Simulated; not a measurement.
**The germanium atom (triplet): from Hartree-Fock to the top rungs, def2-SVPD**

Aim: climb from Hartree-Fock through coupled cluster and multireference methods for the germanium atom (triplet) at one geometry and basis, and see what each rung misses.

The runs use an electronic-structure code, Gaussian basis; def2-SVPD, core rule «outside noble gas», up to 14 orbitals frozen.

Plan: UHF; CCSD(T) on ROHF; CCSD(T) on UHF; BCCD(T) on ROHF; CISD; CCSDT(Q) on ROHF; CCSDT(Q) on UHF; CASSCF and MRCISD+Q, 4 electrons in 4 orbitals; CASSCF and MRCISD+Q(relaxed), 4 electrons in 4 orbitals; CASSCF and NEVPT4(SD), 4 electrons in 4 orbitals; CASSCF and NEVPT2, 4 electrons in 4 orbitals.

**1. The atom**

A free atom, in its lowest state of this spin that the program finds. No spin-orbit coupling is included. The filled d shell of Ge may be among the frozen orbitals whatever the setting's name suggests; the logs give the count.

1 atom, charge 0, spin multiplicity 3.

In the tables R marks a restricted open-shell determinant and U an unrestricted one; 'valence' is the active space of 4 electrons in 4 orbitals; energies count from the table's Hartree-Fock row.

**2. UHF**

in.yaml

```yaml
crystal:
  periodic: [false, false, false]
  atoms:
    - {symbol: Ge, position_ang: [0.000000, 0.000000, 0.000000]}
basis:
  gaussian: {orbitals: def2-SVPD}
magnetization: {spin_polarized: true, initial_magnetization: 2}
hamiltonian: {xc: hf}
output: {orbitals: {seedname: orbitals}}
```

The run is started by

```bash
dft run in.yaml --threads 1 --pin off --events-out ev --progress --plain --max-ram 2393MiB
```

Standard output:

```text
Functional definition: HF
  name "HF"
  cite "Fock, Z. Phys. 61, 126 (1930) doi:10.1007/BF01340294"
  parent pbe
  exchange = exact_x
  correlation = 0
250 factors; integrals over basis functions are off by at most 1.2e-4 eV
mean field evaluation 1: about -56465.0348 eV, gradient 3.7e0 eV
mean field evaluation 2: about -56465.0350 eV, gradient 3.7e0 eV
mean field evaluation 4: about -56465.2186 eV, gradient 1.3e-1 eV
mean field evaluation 8: about -56465.2188 eV, gradient 2.1e-6 eV
mean field evaluation 16: about -56465.2188 eV, gradient 3.5e-2 eV
mean field evaluation 32: about -56465.2186 eV, gradient 1.3e-1 eV
mean field -56465.21877573 eV, -2075.0585165082 hartree, gradient 2.4e-6 eV, S^2 2.011074; 0 other end points of the search recorded, 0 dependent functions left out
reference -56465.21877573 eV, -2075.0585165082 hartree; 17, 15 occupied and 21, 23 virtual orbitals, 250 factors
Total energy: -56465.21877573 eV, -2075.0585165082 hartree
```

It took 0.21 s on 1 thread of Arm Neoverse V2, shared host.

From the report: ⟨S²⟩ of the determinant 2.011 (pure triplet: 2.00).

**3. CCSD(T) on ROHF**

in.yaml

```yaml
crystal:
  periodic: [false, false, false]
  atoms:
    - {symbol: Ge, position_ang: [0.000000, 0.000000, 0.000000]}
basis:
  gaussian: {orbitals: def2-SVPD}
magnetization: {spin_polarized: false, initial_magnetization: 2}
correlation: {method: ccsd_t, electrons: outside_noble_gas}
```

The command is unchanged.

Standard output:

```text
Functional definition: HF
  name "HF"
  cite "Fock, Z. Phys. 61, 126 (1930) doi:10.1007/BF01340294"
  parent pbe
  exchange = exact_x
  correlation = 0
250 factors; integrals over basis functions are off by at most 1.2e-4 eV
mean field evaluation 1: about -56464.9496 eV, gradient 3.3e0 eV
mean field evaluation 2: about -56464.9496 eV, gradient 3.3e0 eV
mean field evaluation 4: about -56465.1156 eV, gradient 6.5e-1 eV
mean field evaluation 8: about -56465.1165 eV, gradient 1.8e-4 eV
mean field evaluation 16: about -56465.1164 eV, gradient 8.5e-2 eV
mean field evaluation 32: about -56465.1165 eV, gradient 7.5e-7 eV
mean field evaluation 64: about -56465.1165 eV, gradient 8.6e-3 eV
mean field -56465.11650561 eV, -2075.0547581504 hartree, gradient 1.0e-6 eV, S^2 2.000000; 5 other end points of the search recorded, 0 dependent functions left out
mean field evaluation 96: about -56465.0350 eV, gradient 3.7e0 eV
14 core orbitals not correlated: weight in the atoms' cores, before any rotation towards them, 1.000 or more for the frozen orbitals, at most 0.000 for the correlated occupied ones
reference -56465.11650561 eV, -2075.0547581504 hartree; 3, 1 occupied and 21, 23 virtual orbitals, 250 factors
second order -1.18177676 eV of doubles, -0.05639757 eV of singles
cycle   1  -1.55425956 eV  change   -3.2e-1 eV  update   5.1e-2
cycle   2  -1.67759009 eV  change   -1.2e-1 eV  update   1.9e-2
cycle   3  -1.68375024 eV  change   -6.2e-3 eV  update   4.7e-3
cycle   4  -1.68563278 eV  change   -1.9e-3 eV  update   8.2e-4
cycle   5  -1.68493602 eV  change    7.0e-4 eV  update   1.6e-4
cycle   6  -1.68520979 eV  change   -2.7e-4 eV  update   4.1e-5
cycle   7  -1.68514165 eV  change    6.8e-5 eV  update   9.6e-6
cycle   8  -1.68515203 eV  change   -1.0e-5 eV  update   1.8e-6
cycle   9  -1.68515117 eV  change    8.6e-7 eV  update   3.6e-7
perturbative correction -0.02973335 eV, -0.0010926805 hartree
Total energy: -56466.83139013 eV, -2075.1177789942 hartree
```

Run time: 0.6 s. Hardware: 1 thread of Arm Neoverse V2, shared host.

From the report: correlation -1.7149 eV; T1 0.021; largest double amplitude 0.10.

**4. CCSD(T) on UHF**

in.yaml

```yaml
crystal:
  periodic: [false, false, false]
  atoms:
    - {symbol: Ge, position_ang: [0.000000, 0.000000, 0.000000]}
basis:
  gaussian: {orbitals: def2-SVPD}
magnetization: {spin_polarized: true, initial_magnetization: 2}
correlation: {method: ccsd_t, electrons: outside_noble_gas}
```

Launched as before.

Standard output:

```text
Functional definition: HF
  name "HF"
  cite "Fock, Z. Phys. 61, 126 (1930) doi:10.1007/BF01340294"
  parent pbe
  exchange = exact_x
  correlation = 0
250 factors; integrals over basis functions are off by at most 1.2e-4 eV
mean field evaluation 1: about -56465.0348 eV, gradient 3.7e0 eV
mean field evaluation 2: about -56465.0350 eV, gradient 3.7e0 eV
mean field evaluation 4: about -56465.2186 eV, gradient 1.3e-1 eV
mean field evaluation 8: about -56465.2188 eV, gradient 2.1e-6 eV
mean field evaluation 16: about -56465.2188 eV, gradient 1.0e-2 eV
mean field evaluation 32: about -56464.7682 eV, gradient 5.6e0 eV
mean field evaluation 64: about -56465.2188 eV, gradient 5.2e-3 eV
mean field -56465.21877573 eV, -2075.0585165082 hartree, gradient 2.4e-6 eV, S^2 2.011074; 5 other end points of the search recorded, 0 dependent functions left out
14 core orbitals not correlated: weight in the atoms' cores, before any rotation towards them, 1.000 or more for the frozen orbitals, at most 0.000 for the correlated occupied ones
reference -56465.21877573 eV, -2075.0585165082 hartree; 3, 1 occupied and 21, 23 virtual orbitals, 250 factors
second order -1.14972711 eV of doubles, -0.00000000 eV of singles
cycle   1  -1.45640278 eV  change   -3.1e-1 eV  update   5.2e-2
cycle   2  -1.58763601 eV  change   -1.3e-1 eV  update   2.0e-2
cycle   3  -1.59421045 eV  change   -6.6e-3 eV  update   4.8e-3
cycle   4  -1.59642689 eV  change   -2.2e-3 eV  update   8.8e-4
cycle   5  -1.59558874 eV  change    8.4e-4 eV  update   1.7e-4
cycle   6  -1.59593027 eV  change   -3.4e-4 eV  update   4.5e-5
cycle   7  -1.59585139 eV  change    7.9e-5 eV  update   1.0e-5
cycle   8  -1.59586334 eV  change   -1.2e-5 eV  update   1.7e-6
cycle   9  -1.59586185 eV  change    1.5e-6 eV  update   3.5e-7
perturbative correction -0.02740485 eV, -0.0010071095 hartree
Total energy: -56466.84204243 eV, -2075.1181704590 hartree
```

Run time: 0.54 s. Hardware: 1 thread of Arm Neoverse V2, shared host.

From the report: ⟨S²⟩ of the determinant 2.011 (pure triplet: 2.00); correlation -1.6233 eV; T1 0.009; largest double amplitude 0.10.

**5. BCCD(T) on ROHF**

in.yaml

```yaml
crystal:
  periodic: [false, false, false]
  atoms:
    - {symbol: Ge, position_ang: [0.000000, 0.000000, 0.000000]}
basis:
  gaussian: {orbitals: def2-SVPD}
magnetization: {spin_polarized: false, initial_magnetization: 2}
correlation: {method: bccd_t, electrons: outside_noble_gas}
```

Same command.

Standard output:

```text
Functional definition: HF
  name "HF"
  cite "Fock, Z. Phys. 61, 126 (1930) doi:10.1007/BF01340294"
  parent pbe
  exchange = exact_x
  correlation = 0
250 factors; integrals over basis functions are off by at most 1.2e-4 eV
mean field evaluation 1: about -56464.9496 eV, gradient 3.3e0 eV
mean field evaluation 2: about -56464.9496 eV, gradient 3.3e0 eV
mean field evaluation 4: about -56465.1156 eV, gradient 6.5e-1 eV
mean field evaluation 8: about -56465.1165 eV, gradient 1.8e-4 eV
mean field evaluation 16: about -56465.1164 eV, gradient 8.5e-2 eV
mean field evaluation 32: about -56465.1165 eV, gradient 7.5e-7 eV
mean field evaluation 64: about -56465.1165 eV, gradient 8.6e-3 eV
mean field -56465.11650561 eV, -2075.0547581504 hartree, gradient 1.0e-6 eV, S^2 2.000000; 5 other end points of the search recorded, 0 dependent functions left out
mean field evaluation 96: about -56465.0350 eV, gradient 3.7e0 eV
14 core orbitals not correlated: weight in the atoms' cores, before any rotation towards them, 1.000 or more for the frozen orbitals, at most 0.000 for the correlated occupied ones
reference -56465.11650561 eV, -2075.0547581504 hartree; 3, 1 occupied and 21, 23 virtual orbitals, 250 factors
second order -1.18177676 eV of doubles, -0.05639757 eV of singles
cycle   1  -1.55990553 eV  change   -3.2e-1 eV  update   5.1e-2
cycle   2  -1.67874377 eV  change   -1.2e-1 eV  update   1.8e-2
cycle   3  -1.68510758 eV  change   -6.4e-3 eV  update   4.7e-3
cycle   4  -1.68691066 eV  change   -1.8e-3 eV  update   8.2e-4
cycle   5  -1.68627969 eV  change    6.3e-4 eV  update   1.5e-4
cycle   6  -1.68651677 eV  change   -2.4e-4 eV  update   3.9e-5
cycle   7  -1.68646447 eV  change    5.2e-5 eV  update   8.9e-6
cycle   8  -1.68647456 eV  change   -1.0e-5 eV  update   1.7e-6
cycle   9  -1.68647259 eV  change    2.0e-6 eV  update   4.1e-7
perturbative correction -0.02853717 eV, -0.0010487216 hartree
Total energy: -56466.83151536 eV, -2075.1177835964 hartree
```

Wall time 0.66 s (1 thread of Arm Neoverse V2, shared host).

From the report: correlation -1.7150 eV; largest double amplitude 0.10.

**6. CISD**

Changes to in.yaml since step 5:

```diff
@@ -7,2 +7,2 @@
 magnetization: {spin_polarized: false, initial_magnetization: 2}
-correlation: {method: bccd_t, electrons: outside_noble_gas}
+correlation: {active_space: {ras: {orbitals: [1, 2, 21], electrons: 4, max_holes: 2, max_particles: 2}, fixed_orbitals: true}}
```

The command is unchanged.

Standard output:

```text
Functional definition: HF
  name "HF"
  cite "Fock, Z. Phys. 61, 126 (1930) doi:10.1007/BF01340294"
  parent pbe
  exchange = exact_x
  correlation = 0
250 factors; integrals over basis functions are off by at most 1.2e-4 eV
mean field evaluation 1: about -56464.9496 eV, gradient 3.3e0 eV
mean field evaluation 2: about -56464.9496 eV, gradient 3.3e0 eV
mean field evaluation 4: about -56465.1156 eV, gradient 6.5e-1 eV
mean field evaluation 8: about -56465.1165 eV, gradient 1.8e-4 eV
mean field evaluation 16: about -56465.1165 eV, gradient 1.5e-4 eV
mean field evaluation 32: about -56465.1165 eV, gradient 3.8e-4 eV
mean field -56465.11650561 eV, -2075.0547581504 hartree, gradient 1.0e-6 eV, S^2 2.000000; 4 other end points of the search recorded, 0 dependent functions left out
reference -56465.11650561 eV, -2075.0547581504 hartree; 17, 15 occupied and 21, 23 virtual orbitals, 250 factors
state -56466.79426643 eV, -2075.1164147236 hartree
Total energy: -56466.79426643 eV, -2075.1164147236 hartree
```

Wall time 0.45 s (1 thread of Arm Neoverse V2, shared host).

From the report: 748 determinants.

**7. CCSDT(Q) on ROHF**

in.yaml

```yaml
crystal:
  periodic: [false, false, false]
  atoms:
    - {symbol: Ge, position_ang: [0.000000, 0.000000, 0.000000]}
basis:
  gaussian: {orbitals: def2-SVPD}
magnetization: {spin_polarized: false, initial_magnetization: 2}
correlation: {method: ccsdt_q, electrons: outside_noble_gas}
```

Launched as before.

Standard output:

```text
Functional definition: HF
  name "HF"
  cite "Fock, Z. Phys. 61, 126 (1930) doi:10.1007/BF01340294"
  parent pbe
  exchange = exact_x
  correlation = 0
344 factors; integrals over basis functions are off by at most 4.2e-8 eV
mean field evaluation 1: about -56464.9496 eV, gradient 3.3e0 eV
mean field evaluation 2: about -56464.9496 eV, gradient 3.3e0 eV
mean field evaluation 4: about -56465.1156 eV, gradient 6.5e-1 eV
mean field evaluation 8: about -56465.1165 eV, gradient 2.7e-3 eV
mean field evaluation 16: about -56465.1156 eV, gradient 6.5e-1 eV
mean field evaluation 32: about -56465.1165 eV, gradient 8.9e-7 eV
mean field evaluation 64: about -56465.1165 eV, gradient 8.6e-2 eV
mean field -56465.11650898 eV, -2075.0547582744 hartree, gradient 2.9e-6 eV, S^2 2.000000; 4 other end points of the search recorded, 0 dependent functions left out
mean field evaluation 96: about -56465.2188 eV, gradient 3.6e-4 eV
14 core orbitals not correlated: weight in the atoms' cores, before any rotation towards them, 1.000 or more for the frozen orbitals, at most 0.000 for the correlated occupied ones
reference -56465.11650898 eV, -2075.0547582744 hartree; 3, 1 occupied and 21, 23 virtual orbitals, 344 factors
second order -1.18178299 eV of doubles, -0.05639752 eV of singles
cycle   1  -1.55425441 eV  change   -3.2e-1 eV  update   5.4e-2
cycle   2  -1.71208452 eV  change   -1.6e-1 eV  update   2.2e-2
cycle   3  -1.72560008 eV  change   -1.4e-2 eV  update   4.8e-3
cycle   4  -1.72525421 eV  change    3.5e-4 eV  update   9.3e-4
cycle   5  -1.72437989 eV  change    8.7e-4 eV  update   2.4e-4
cycle   6  -1.72471598 eV  change   -3.4e-4 eV  update   7.3e-5
cycle   7  -1.72468272 eV  change    3.3e-5 eV  update   2.2e-5
cycle   8  -1.72467660 eV  change    6.1e-6 eV  update   7.8e-6
cycle   9  -1.72467964 eV  change   -3.0e-6 eV  update   3.0e-6
cycle  10  -1.72467862 eV  change    1.0e-6 eV  update   5.6e-7
cycle  11  -1.72467876 eV  change   -1.4e-7 eV  update   1.1e-7
perturbative correction -0.00086019 eV, -0.0000316114 hartree
Total energy: -56466.84204793 eV, -2075.1181706612 hartree
```

Run time: 1.4 s. Hardware: 1 thread of Arm Neoverse V2, shared host.

From the report: correlation -1.7255 eV; T1 0.021; largest double amplitude 0.10.

**8. CCSDT(Q) on UHF**

in.yaml

```yaml
crystal:
  periodic: [false, false, false]
  atoms:
    - {symbol: Ge, position_ang: [0.000000, 0.000000, 0.000000]}
basis:
  gaussian: {orbitals: def2-SVPD}
magnetization: {spin_polarized: true, initial_magnetization: 2}
correlation: {method: ccsdt_q, electrons: outside_noble_gas}
```

Launched as before.

Standard output:

```text
Functional definition: HF
  name "HF"
  cite "Fock, Z. Phys. 61, 126 (1930) doi:10.1007/BF01340294"
  parent pbe
  exchange = exact_x
  correlation = 0
344 factors; integrals over basis functions are off by at most 4.2e-8 eV
mean field evaluation 1: about -56465.0345 eV, gradient 3.7e0 eV
mean field evaluation 2: about -56465.0351 eV, gradient 3.7e0 eV
mean field evaluation 4: about -56465.2186 eV, gradient 1.3e-1 eV
mean field evaluation 8: about -56465.2188 eV, gradient 1.1e-6 eV
mean field evaluation 16: about -56465.2188 eV, gradient 1.1e-2 eV
mean field evaluation 32: about -56465.2189 eV, gradient 2.4e-1 eV
mean field evaluation 64: about -56465.2188 eV, gradient 1.2e-2 eV
mean field -56465.21877923 eV, -2075.0585166369 hartree, gradient 2.5e-6 eV, S^2 2.011074; 4 other end points of the search recorded, 0 dependent functions left out
14 core orbitals not correlated: weight in the atoms' cores, before any rotation towards them, 1.000 or more for the frozen orbitals, at most 0.000 for the correlated occupied ones
reference -56465.21877923 eV, -2075.0585166369 hartree; 3, 1 occupied and 21, 23 virtual orbitals, 344 factors
second order -1.14973214 eV of doubles, -0.00000000 eV of singles
cycle   1  -1.45639728 eV  change   -3.1e-1 eV  update   5.4e-2
cycle   2  -1.62026071 eV  change   -1.6e-1 eV  update   2.3e-2
cycle   3  -1.63317761 eV  change   -1.3e-2 eV  update   4.9e-3
cycle   4  -1.63323264 eV  change   -5.5e-5 eV  update   9.9e-4
cycle   5  -1.63225872 eV  change    9.7e-4 eV  update   2.4e-4
cycle   6  -1.63263128 eV  change   -3.7e-4 eV  update   6.7e-5
cycle   7  -1.63260151 eV  change    3.0e-5 eV  update   1.8e-5
cycle   8  -1.63259544 eV  change    6.1e-6 eV  update   5.5e-6
cycle   9  -1.63259858 eV  change   -3.1e-6 eV  update   2.2e-6
cycle  10  -1.63259718 eV  change    1.4e-6 eV  update   6.2e-7
cycle  11  -1.63259743 eV  change   -2.5e-7 eV  update   1.4e-7
perturbative correction -0.00083017 eV, -0.0000305082 hartree
Total energy: -56466.85220683 eV, -2075.1185439939 hartree
```

Wall time 1.4 s (1 thread of Arm Neoverse V2, shared host).

From the report: ⟨S²⟩ of the determinant 2.011 (pure triplet: 2.00); correlation -1.6334 eV; T1 0.009; largest double amplitude 0.10.

**9. CASSCF and MRCISD+Q, 4 electrons in 4 orbitals**

in.yaml

```yaml
crystal:
  periodic: [false, false, false]
  atoms:
    - {symbol: Ge, position_ang: [0.000000, 0.000000, 0.000000]}
basis:
  gaussian: {orbitals: def2-SVPD}
magnetization: {spin_polarized: false, initial_magnetization: 2}
correlation: {method: fic_mrcisd_q, electrons: outside_noble_gas, active_space: {window: {electrons: 4, orbitals: 4}, shells: [{species: Ge, l: s, shell: 4}, {species: Ge, l: p, shell: 4}]}}
```

The command is unchanged.

Standard output:

```text
Functional definition: HF
  name "HF"
  cite "Fock, Z. Phys. 61, 126 (1930) doi:10.1007/BF01340294"
  parent pbe
  exchange = exact_x
  correlation = 0
344 factors; integrals over basis functions are off by at most 4.2e-8 eV
mean field evaluation 1: about -56464.9496 eV, gradient 3.3e0 eV
mean field evaluation 2: about -56464.9496 eV, gradient 3.3e0 eV
mean field evaluation 4: about -56465.1156 eV, gradient 6.5e-1 eV
mean field evaluation 8: about -56465.1165 eV, gradient 2.7e-3 eV
mean field evaluation 16: about -56465.1164 eV, gradient 1.4e-1 eV
mean field evaluation 32: about -56465.1164 eV, gradient 1.0e-1 eV
mean field -56465.11650898 eV, -2075.0547582744 hartree, gradient 2.9e-6 eV, S^2 2.000000; 3 other end points of the search recorded, 0 dependent functions left out
reference -56465.11650898 eV, -2075.0547582744 hartree; 17, 15 occupied and 21, 23 virtual orbitals, 344 factors
state -56465.44626355 eV, -2075.0668765314 hartree
contracted CI cycle   1: correlation 0.00000000 eV, 0.0000000000 hartree, residual 6.78e0 eV
contracted CI cycle   2: correlation -1.32726759 eV, -0.0487761843 hartree, residual 1.22e0 eV
contracted CI cycle   3: correlation -1.36250501 eV, -0.0500711357 hartree, residual 1.71e-1 eV
contracted CI cycle   4: correlation -1.36333025 eV, -0.0501014626 hartree, residual 4.24e-2 eV
contracted CI cycle   5: correlation -1.36337886 eV, -0.0501032488 hartree, residual 8.78e-3 eV
contracted CI cycle   6: correlation -1.36338067 eV, -0.0501033156 hartree, residual 1.95e-3 eV
contracted CI cycle   7: correlation -1.36338077 eV, -0.0501033193 hartree, residual 4.55e-4 eV
state -56465.44626355 eV, -2075.0668765314 hartree; corrected -56466.87459530 eV, -2075.1193667551 hartree
Total energy: -56466.87459530 eV, -2075.1193667551 hartree
Checks for a lower state left out: starts, orbital_swaps
```

Wall time 0.51 s (1 thread of Arm Neoverse V2, shared host).

From the report: 4 determinants; active occupations 1.97, 1.00, 1.00, 0.03.

**10. CASSCF and MRCISD+Q(relaxed), 4 electrons in 4 orbitals**

in.yaml

```yaml
crystal:
  periodic: [false, false, false]
  atoms:
    - {symbol: Ge, position_ang: [0.000000, 0.000000, 0.000000]}
basis:
  gaussian: {orbitals: def2-SVPD}
magnetization: {spin_polarized: false, initial_magnetization: 2}
correlation: {method: fic_mrcisd_q_relaxed, electrons: outside_noble_gas, active_space: {window: {electrons: 4, orbitals: 4}, shells: [{species: Ge, l: s, shell: 4}, {species: Ge, l: p, shell: 4}]}}
```

Same command.

Standard output:

```text
Functional definition: HF
  name "HF"
  cite "Fock, Z. Phys. 61, 126 (1930) doi:10.1007/BF01340294"
  parent pbe
  exchange = exact_x
  correlation = 0
344 factors; integrals over basis functions are off by at most 4.2e-8 eV
mean field evaluation 1: about -56464.9496 eV, gradient 3.3e0 eV
mean field evaluation 2: about -56464.9496 eV, gradient 3.3e0 eV
mean field evaluation 4: about -56465.1156 eV, gradient 6.5e-1 eV
mean field evaluation 8: about -56465.1165 eV, gradient 2.7e-3 eV
mean field evaluation 16: about -56465.1164 eV, gradient 1.4e-1 eV
mean field evaluation 32: about -56465.1164 eV, gradient 1.0e-1 eV
mean field -56465.11650898 eV, -2075.0547582744 hartree, gradient 2.9e-6 eV, S^2 2.000000; 3 other end points of the search recorded, 0 dependent functions left out
reference -56465.11650898 eV, -2075.0547582744 hartree; 17, 15 occupied and 21, 23 virtual orbitals, 344 factors
state -56465.44626355 eV, -2075.0668765314 hartree
contracted CI cycle   1: correlation 0.00000000 eV, 0.0000000000 hartree, residual 6.78e0 eV
contracted CI cycle   2: correlation -1.32726759 eV, -0.0487761843 hartree, residual 1.23e0 eV
contracted CI cycle   3: correlation -1.36310875 eV, -0.0500933228 hartree, residual 2.44e-1 eV
contracted CI cycle   4: correlation -1.36461319 eV, -0.0501486098 hartree, residual 7.19e-2 eV
contracted CI cycle   5: correlation -1.36476380 eV, -0.0501541445 hartree, residual 1.98e-2 eV
contracted CI cycle   6: correlation -1.36477367 eV, -0.0501545073 hartree, residual 3.68e-3 eV
contracted CI cycle   7: correlation -1.36477401 eV, -0.0501545199 hartree, residual 8.28e-4 eV
contracted CI cycle   8: correlation -1.36477403 eV, -0.0501545205 hartree, residual 1.59e-4 eV
state -56465.44626355 eV, -2075.0668765314 hartree; corrected -56466.87609406 eV, -2075.1194218334 hartree
Total energy: -56466.87609406 eV, -2075.1194218334 hartree
Checks for a lower state left out: starts, orbital_swaps
```

Run time: 0.54 s. Hardware: 1 thread of Arm Neoverse V2, shared host.

From the report: 4 determinants; active occupations 1.97, 1.00, 1.00, 0.03.

[end of part 1 of 2]
